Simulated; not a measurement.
# CH₆O₃Sn: a spread of methods and bases, part 2 of 2

Gaussian basis; the settings change from run to run.

**7. rPW86-PBE/def2-mTZVP**

Set apart from the defaults: D4 dispersion, relativity set to none, high accuracy.

Contents of in.yaml:

```yaml
crystal:
  periodic: [false, false, false]
  atoms:
    - {symbol: C, position_ang: [-1.623700, 0.828716, 0.155808]}
    - {symbol: Sn, position_ang: [0.247149, -0.128288, -0.021139]}
    - {symbol: O, position_ang: [0.622158, -1.326629, 1.483053]}
    - {symbol: O, position_ang: [1.738154, 1.140977, -0.094167]}
    - {symbol: O, position_ang: [0.381928, -1.224158, -1.639912]}
    - {symbol: H, position_ang: [-1.493872, 1.764478, 0.697485]}
    - {symbol: H, position_ang: [-2.014271, 1.028212, -0.840960]}
    - {symbol: H, position_ang: [-2.307578, 0.177885, 0.698679]}
    - {symbol: H, position_ang: [1.491550, -1.166244, 1.859573]}
    - {symbol: H, position_ang: [2.326572, 0.958982, -0.831713]}
    - {symbol: H, position_ang: [0.697213, -2.110931, -1.446106]}
basis:
  gaussian: {orbitals: def2-mTZVP}
hamiltonian: {xc: {name: rPW86-PBE}, dispersion: d4, pseudopotentials: {relativity: none}}
accuracy: high
output: {forces: true}
```

Launch:

```
> dft run in.yaml --threads 4 --pin off --events-out ev --progress --plain --max-ram 10444MiB
```

Standard output (excerpt; [...] marks lines left out):

```text
Functional definition: rPW86-PBE
  name "rPW86-PBE"
  cite "Murray, Lee & Langreth, J. Chem. Theory Comput. 5, 2754 (2009) doi:10.1021/ct900365q"
  cite "Perdew, Burke & Ernzerhof, Phys. Rev. Lett. 77, 3865 (1996) doi:10.1103/PhysRevLett.77.3865"
  parent pbe
[...]
2937 factors; integrals over basis functions are off by at most 3.8e-9 eV
[...]
mean field -13131.18235738 eV, -482.5620509985 hartree, gradient 2.9e-8 eV, S^2 0.000000; 0 other end points of the search recorded, 0 dependent functions left out
[...]
reference -13131.18237555 eV, -482.5620516663 hartree; 29, 29 occupied and 116, 116 virtual orbitals, 2937 factors
Total energy: -13131.42426321 eV, -482.5709408740 hartree
Atom 0 at    -1.623700     0.828716     0.155808 Å, force    -0.392161     0.203514     0.032948 eV/Å
Atom 1 at     0.247149    -0.128288    -0.021139 Å, force    -0.567241     0.285570     0.057471 eV/Å
Atom 2 at     0.622158    -1.326629     1.483053 Å, force    -0.469682    -0.858256     0.694654 eV/Å
Atom 3 at     1.738154     1.140977    -0.094167 Å, force     0.454847     0.986020     0.508784 eV/Å
Atom 4 at     0.381928    -1.224158    -1.639912 Å, force    -0.213553    -0.009103    -1.181564 eV/Å
Atom 5 at    -1.493872     1.764478     0.697485 Å, force    -0.030165     0.115677     0.055274 eV/Å
Atom 6 at    -2.014271     1.028212    -0.840960 Å, force    -0.086540     0.043198    -0.093661 eV/Å
Atom 7 at    -2.307578     0.177885     0.698679 Å, force    -0.104982    -0.044126     0.057893 eV/Å
Atom 8 at     1.491550    -1.166244     1.859573 Å, force     0.676895     0.097267     0.309195 eV/Å
Atom 9 at     2.326572     0.958982    -0.831713 Å, force     0.480774    -0.123740    -0.563014 eV/Å
Atom 10 at     0.697213    -2.110931    -1.446106 Å, force     0.251809    -0.696019     0.122021 eV/Å
Dipole moment:    -0.080196     0.041472     0.006967 e Å
```

Wall time 30 s (4 threads of Intel Xeon at 2.50GHz, shared host); peak memory 0.71 GiB.

Largest force 1.201 eV/Å, dipole 0.43 D.

**8. wB97/STO-3G**

in.yaml, as its differences from that of step 7:

```diff
@@ -15,5 +15,4 @@
 basis:
-  gaussian: {orbitals: def2-mTZVP}
-hamiltonian: {xc: {name: rPW86-PBE}, dispersion: d4, pseudopotentials: {relativity: none}}
-accuracy: high
+  gaussian: {orbitals: STO-3G}
+hamiltonian: {xc: {name: wB97}}
 output: {forces: true}
```

Launched as before.

Standard output (excerpt; [...] marks lines left out):

```text
Functional definition: wB97
  name "wB97"
  cite "Chai & Head-Gordon, J. Chem. Phys. 128, 084106 (2008) doi:10.1063/1.2834918"
  cite "Becke, J. Chem. Phys. 107, 8554 (1997) doi:10.1063/1.475007"
[...]
  # The coefficients of nought are those of the uniform gas.
[...]
      + integral(e_c_pw_opposite_spin*poly(b97_u_opposite, 1, cos1, cos2, cos3, cos4))
735 factors; integrals over basis functions are off by at most 3.9e-5 eV
212 factors; integrals over basis functions are off by at most 3.1e-6 eV
[...]
mean field -169511.93737345 eV, -6229.4487991565 hartree, gradient 3.7e-5 eV, S^2 0.000000; 0 other end points of the search recorded, 0 dependent functions left out
[...]
reference -169511.93736658 eV, -6229.4487989038 hartree; 43, 43 occupied and 10, 10 virtual orbitals, 735 factors
Total energy: -169511.93736658 eV, -6229.4487989038 hartree
[...]
Atom 1 at     0.247149    -0.128288    -0.021139 Å, force     0.959494    -0.498946    -0.083023 eV/Å
Atom 2 at     0.622158    -1.326629     1.483053 Å, force    -3.304816    -0.586796    -1.307756 eV/Å
Atom 3 at     1.738154     1.140977    -0.094167 Å, force    -2.219561     0.791375     2.728157 eV/Å
Atom 4 at     0.381928    -1.224158    -1.639912 Å, force    -1.274665     3.281699    -0.780888 eV/Å
Atom 5 at    -1.493872     1.764478     0.697485 Å, force    -0.332357     0.181874     0.033612 eV/Å
Atom 6 at    -2.014271     1.028212    -0.840960 Å, force    -0.343854     0.174551     0.022269 eV/Å
Atom 7 at    -2.307578     0.177885     0.698679 Å, force    -0.333420     0.162154     0.037095 eV/Å
Atom 8 at     1.491550    -1.166244     1.859573 Å, force     2.847725     0.886299     0.859710 eV/Å
Atom 9 at     2.326572     0.958982    -0.831713 Å, force     1.576270    -0.974092    -2.490728 eV/Å
Atom 10 at     0.697213    -2.110931    -1.446106 Å, force     1.028359    -2.706546     1.117976 eV/Å
Dipole moment:     0.117674    -0.059615    -0.011881 e Å
```

Run time: 7 s. Hardware: 4 threads of Intel Xeon at 2.50GHz, shared host.

Largest force 3.606 eV/Å, dipole 0.64 D.

**9. wB97M-V/def2-TZVP**

This run has coordinates scaled by 1.25, high accuracy, the search for lower states set to light.

Contents of in.yaml:

```yaml
crystal:
  periodic: [false, false, false]
  atoms:
    - {symbol: C, position_ang: [-2.029626, 1.035895, 0.194759]}
    - {symbol: Sn, position_ang: [0.308936, -0.160360, -0.026423]}
    - {symbol: O, position_ang: [0.777698, -1.658287, 1.853817]}
    - {symbol: O, position_ang: [2.172692, 1.426221, -0.117709]}
    - {symbol: O, position_ang: [0.477410, -1.530198, -2.049890]}
    - {symbol: H, position_ang: [-1.867341, 2.205598, 0.871856]}
    - {symbol: H, position_ang: [-2.517839, 1.285265, -1.051200]}
    - {symbol: H, position_ang: [-2.884472, 0.222356, 0.873348]}
    - {symbol: H, position_ang: [1.864437, -1.457805, 2.324466]}
    - {symbol: H, position_ang: [2.908215, 1.198728, -1.039641]}
    - {symbol: H, position_ang: [0.871516, -2.638664, -1.807633]}
basis:
  gaussian: {orbitals: def2-TZVP}
hamiltonian: {xc: {name: wB97M-V}}
accuracy: high
scf: {lower_state_search: light}
output: {forces: true}
```

Launched as before.

Standard output (excerpt; [...] marks lines left out):

```text
Functional definition: wB97M-V
  name "wB97M-V"
  cite "Mardirossian & Head-Gordon, J. Chem. Phys. 144, 214110 (2016) doi:10.1063/1.4952647"
  cite "Becke, J. Chem. Phys. 107, 8554 (1997) doi:10.1063/1.475007"
  cite "Vydrov & Van Voorhis, J. Chem. Phys. 133, 244103 (2010) doi:10.1063/1.3521275"
  # Of w^i u^j: cxij and so on, Table III.
[...]
  gx(w, u) = 1 - cx + cx01*u + cx10*w
  gss(w, u) = css00 + css04*u^4 + css10*w + css20*w^2 + css43*w^4*u^3
  gos(w, u) = cos00 + cos10*w + (cos20 + cos21*u)*w^2 + (cos60 + cos61*u)*w^6
[...]
      + integral(e_c_pw_mod_opposite_spin*gos(b97_w_opposite, b97_u_opposite)) + vv10(b, c)
3908 factors; integrals over basis functions are off by at most 4.2e-8 eV
601 factors; integrals over basis functions are off by at most 2.1e-9 eV
[...]
Atom 1 at     0.308936    -0.160360    -0.026423 Å, force     1.736158    -0.894326    -0.157389 eV/Å
Atom 2 at     0.777698    -1.658287     1.853817 Å, force     4.148408     2.773577    -0.266113 eV/Å
Atom 3 at     2.172692     1.426221    -0.117709 Å, force     0.864724    -2.950834    -3.938250 eV/Å
Atom 4 at     0.477410    -1.530198    -2.049890 Å, force     1.473807    -3.144966     3.589245 eV/Å
Atom 5 at    -1.867341     2.205598     0.871856 Å, force    -0.329804    -4.052002    -2.305102 eV/Å
Atom 6 at    -2.517839     1.285265    -1.051200 Å, force     1.859065    -0.952497     4.179977 eV/Å
Atom 7 at    -2.884472     0.222356     0.873348 Å, force     3.101055     2.630090    -2.305355 eV/Å
Atom 8 at     1.864437    -1.457805     2.324466 Å, force    -5.100096    -0.620373    -2.541623 eV/Å
Atom 9 at     2.908215     1.198728    -1.039641 Å, force    -3.763029     0.731917     4.261249 eV/Å
Atom 10 at     0.871516    -2.638664    -1.807633 Å, force    -1.852518     5.377964    -0.708649 eV/Å
Dipole moment:    -0.446401     0.228885     0.041419 e Å
```

It took 1.9 min on 4 threads of Intel Xeon at 2.50GHz, shared host; peak memory 1.7 GiB.

Largest force 5.732 eV/Å, dipole 2.42 D.

**10. rPW86-PBE/def2-mTZVP**

Options: D3(BJ) dispersion, high accuracy.

Contents of in.yaml:

```yaml
crystal:
  periodic: [false, false, false]
  atoms:
    - {symbol: C, position_ang: [-1.623700, 0.828716, 0.155808]}
    - {symbol: Sn, position_ang: [0.247149, -0.128288, -0.021139]}
    - {symbol: O, position_ang: [0.622158, -1.326629, 1.483053]}
    - {symbol: O, position_ang: [1.738154, 1.140977, -0.094167]}
    - {symbol: O, position_ang: [0.381928, -1.224158, -1.639912]}
    - {symbol: H, position_ang: [-1.493872, 1.764478, 0.697485]}
    - {symbol: H, position_ang: [-2.014271, 1.028212, -0.840960]}
    - {symbol: H, position_ang: [-2.307578, 0.177885, 0.698679]}
    - {symbol: H, position_ang: [1.491550, -1.166244, 1.859573]}
    - {symbol: H, position_ang: [2.326572, 0.958982, -0.831713]}
    - {symbol: H, position_ang: [0.697213, -2.110931, -1.446106]}
basis:
  gaussian: {orbitals: def2-mTZVP}
hamiltonian: {xc: {name: rPW86-PBE}, dispersion: d3bj}
accuracy: high
```

Same command.

Standard output:

```text
Functional definition: rPW86-PBE
  name "rPW86-PBE"
  cite "Murray, Lee & Langreth, J. Chem. Theory Comput. 5, 2754 (2009) doi:10.1021/ct900365q"
  cite "Perdew, Burke & Ernzerhof, Phys. Rev. Lett. 77, 3865 (1996) doi:10.1103/PhysRevLett.77.3865"
  parent pbe
  exchange = rpw86_x
  correlation = pbe_c
2937 factors; integrals over basis functions are off by at most 3.8e-9 eV
mean field evaluation 1: about -13101.5530 eV, gradient 1.3e2 eV
mean field evaluation 2: about -12986.8724 eV, gradient 2.6e2 eV
mean field evaluation 4: about -13129.0366 eV, gradient 3.1e1 eV
mean field evaluation 8: about -13131.1817 eV, gradient 6.9e-1 eV
mean field evaluation 16: about -13131.1824 eV, gradient 2.4e-5 eV
mean field -13131.18235738 eV, -482.5620509985 hartree, gradient 2.9e-8 eV, S^2 0.000000; 0 other end points of the search recorded, 0 dependent functions left out
reference -13131.18237555 eV, -482.5620516663 hartree; 29, 29 occupied and 116, 116 virtual orbitals, 2937 factors
Total energy: -13131.38533918 eV, -482.5695104422 hartree
```

Run time: 24 s. Hardware: 4 threads of Intel Xeon at 2.50GHz, shared host; peak memory 0.71 GiB.

**11. All runs side by side**

| level | charge | multiplicity | geometry | functions | energy (eV) | time |
| --- | --- | --- | --- | --- | --- | --- |
| B3LYP5/ANO-RCC-VTZP | 0 | 1 | relaxed | 272 | -175350.391 | 32 s |
| wPBEh/def2-TZVPD | 1 | 2 | shaken | 267 | -13091.575 | 80 s |
| BLYP/def2-SVPD | 0 | 1 | relaxed | 169 | -13100.597 | 4.4 s |
| CAM-B3LYP/def2-TZVPP | 0 | 1 | relaxed | 258 | -13109.656 | 17 s |
| CAM-B3LYP/def2-TZVPP | 0 | 1 | relaxed | 258 | -13109.829 | 18 s |
| rPW86-PBE/def2-mTZVP | 0 | 1 | relaxed | 145 | -13131.424 | 30 s |
| wB97/STO-3G | 0 | 1 | relaxed | 53 | -169511.937 | 7 s |
| wB97M-V/def2-TZVP | 0 | 1 | scaled | 210 | -13098.289 | 1.9 min |
| rPW86-PBE/def2-mTZVP | 0 | 1 | relaxed | 145 | -13131.385 | 24 s |

**12. What came out**

The summary covers parts 1 to 2.

| quantity | value |
| --- | --- |
| runs | 9 |
| quickest | BLYP/def2-SVPD, 4.4 s |
| slowest | wB97M-V/def2-TZVP, 1.9 min |
| spread of total energies, same state and geometry | 162249.8 eV |
| dipole, same state and geometry | 0.35 to 0.64 D |

wB97M-V/def2-TZVP took 26 times as long as BLYP/def2-SVPD. The jobs differ in tasks and options as well as level. The totals spread over 162250 eV; they can't be compared across methods or bases. Some of these runs are scalar-relativistic and others not, which shifts the totals of all-electron atoms past neon by eV; core potentials, where a basis has them, take the core out of the total altogether. At the PBE0-D4/def2-TZVP geometry and in the same state, runs without warnings or point charges leave forces up to 3.61 eV/Å (wB97/STO-3G), against 5.7 eV/Å where the atoms were moved. At that geometry and state the dipole changes by 84 % between the lowest and highest value.
